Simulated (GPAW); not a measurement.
Crystal: SiO2.

```
CELL_PARAMETERS angstrom
-2.47729 2.47729 3.65567
2.47729 -2.47729 3.65567
2.47729 2.47729 -3.65567
ATOMIC_POSITIONS crystal
Si 0.75000 0.25000 0.50000
Si 0.00000 0.00000 0.00000
O 0.87500 0.02821 0.65321
O 0.77821 0.12500 0.15321
O 0.97179 0.62500 0.84679
O 0.37500 0.22179 0.34679
```

The cell comes from a database or a generator and needn't be the stable form of this composition.

| Property | Result |
| --- | --- |
| Program | GPAW 26.7.0 |
| Task | relaxation of cell and atoms |
| Functional | PBE |
| Dispersion | D4 |
| Potentials or basis | GPAW PAW data sets (gpaw-data 1.2.1) |
| Cutoff | 800 eV |
| Basis | pw |
| k mesh | 5 × 5 × 5 |
| Occupations | fermi-dirac, width 0.05 eV |
| Spin | no spin polarisation |

At the start: pressure 6.1 GPa; volume 14.96 Å³/atom.

Problem. How do energy, volume and symmetry change on relaxing?

Solution. Over 3 steps the energy falls by 12.8 meV/atom and the volume is 15.27 Å³/atom (+2.1 %); space group I-42d (No. 122, to 0.05 Å).

Step by step:
| step | energy change (eV) | largest force (eV/Å) | pressure (GPa) | volume (Å³) |
| --- | --- | --- | --- | --- |
| 1 | 0.0000 | 0.5142 | 6.14 | 89.74 |
| 2 | -0.0267 | 0.4217 | 4.82 | 90.11 |
| 3 | -0.0770 | 0.0315 | -0.30 | 91.62 |

Final structure:
```
CELL_PARAMETERS angstrom
-2.49467 2.49466 3.68046
2.49466 -2.49467 3.68046
2.49467 2.49467 -3.68047
ATOMIC_POSITIONS crystal
Si 0.75000 0.25000 0.50000
Si 0.00000 0.00000 0.00000
O 0.87500 0.02046 0.64545
O 0.77046 0.12500 0.14545
O 0.97955 0.62500 0.85455
O 0.37500 0.22955 0.35455
```

Caveat: the k mesh is coarse; the real-space grid changes only in steps as the cell moves.

Timing: the PBE+D4 cell relaxation behind this (6 atoms in its input) needed 8.7 min on one thread of Arm Neoverse V1. The host was shared, so the time is rough.
